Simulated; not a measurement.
Runs of the program on CoCl2O2. The structure is monoclinic, space group C2/m (No. 12). Conventional cell: a = 7.162 Å, b = 7.854 Å, c = 3.483 Å, α = 90.00°, β = 96.93°, γ = 90.00°. Co (site symmetry 2/m) is surrounded by 2 O at 1.63 Å. Cl (site symmetry m) is surrounded by 2 Co at 2.38 to 2.45 Å. O (site symmetry 2) has 1 Co at 1.63 Å as nearest neighbours. The cell comes from a database or a generator and needn't be the stable form of this composition.

| level | U | hubbard projectors | double counting | gap on the mesh (eV) | pressure (GPa) | moment (μB) | relaxed volume (Å³/atom) |
| --- | --- | --- | --- | --- | --- | --- | --- |
| LDA+U | Co d U = 4 eV | ortho-atomic (the default) | fll (the default) | none | 0.0 | (a) | 13.04 |
| LDA+U | Co d U = 5 eV | ortho-atomic (the default) | fll (the default) | none | 0.0 | 1.97 | 13.35 |
| LDA+U | Co d U = 1 eV | ortho-atomic (the default) | fll (the default) | none | 0.0 | 1.41 | 12.59 |
| LDA+U | Co d U = 2 eV | ortho-atomic (the default) | fll (the default) | none | 0.0 | 1.48 | 12.60 |
| LDA | - | - | - | none | 0.0 | 0.77 | (b) |

Alike in all rows: task relaxation of cell and atoms; potentials or basis built-in PAW; spin collinear, ferromagnetic start; cell relaxed; k mesh 5 × 5 × 8; cutoff (eV) 420; smearing fermi-dirac 0.05 eV.

Estimate the missing entries.

(a) 1.61; (b) 12.61.

Caveats: the volume moved by over 15 %; the plane-wave basis is chosen anew once the cell has moved, so the energies of steps on either side of that aren't comparable; a cell with one magnetic atom can't hold antiferromagnetic order, which such compounds often take; the PAW data sets come from PBE, with cores solved anew for the run's functional, which leaves a small shift of forces and pressure; the magnetic or orbital state may not be the lowest (some runs); semilocal functionals often make such compounds metallic where correlation or magnetic order opens a gap, which also shifts bond lengths (some runs).

A gap of «none» marks a metal or a gap under the smearing width.

Wall-clock times with 5 atoms in the input: LDA cell relaxation, 3.3 min; LDA+U cell relaxation (4 runs), 3.5 to 5 min each. They ran on 2 threads of Arm Neoverse V2. Launch command: `dft run input.yaml --threads 2 --pin off --max-ram 5632MiB --backend cpu --events-out ev --progress --plain --runs-dir out`. The times give a sense of scale, and aren't a controlled comparison. The hosts were shared, so the times are rough. The program was a development build.
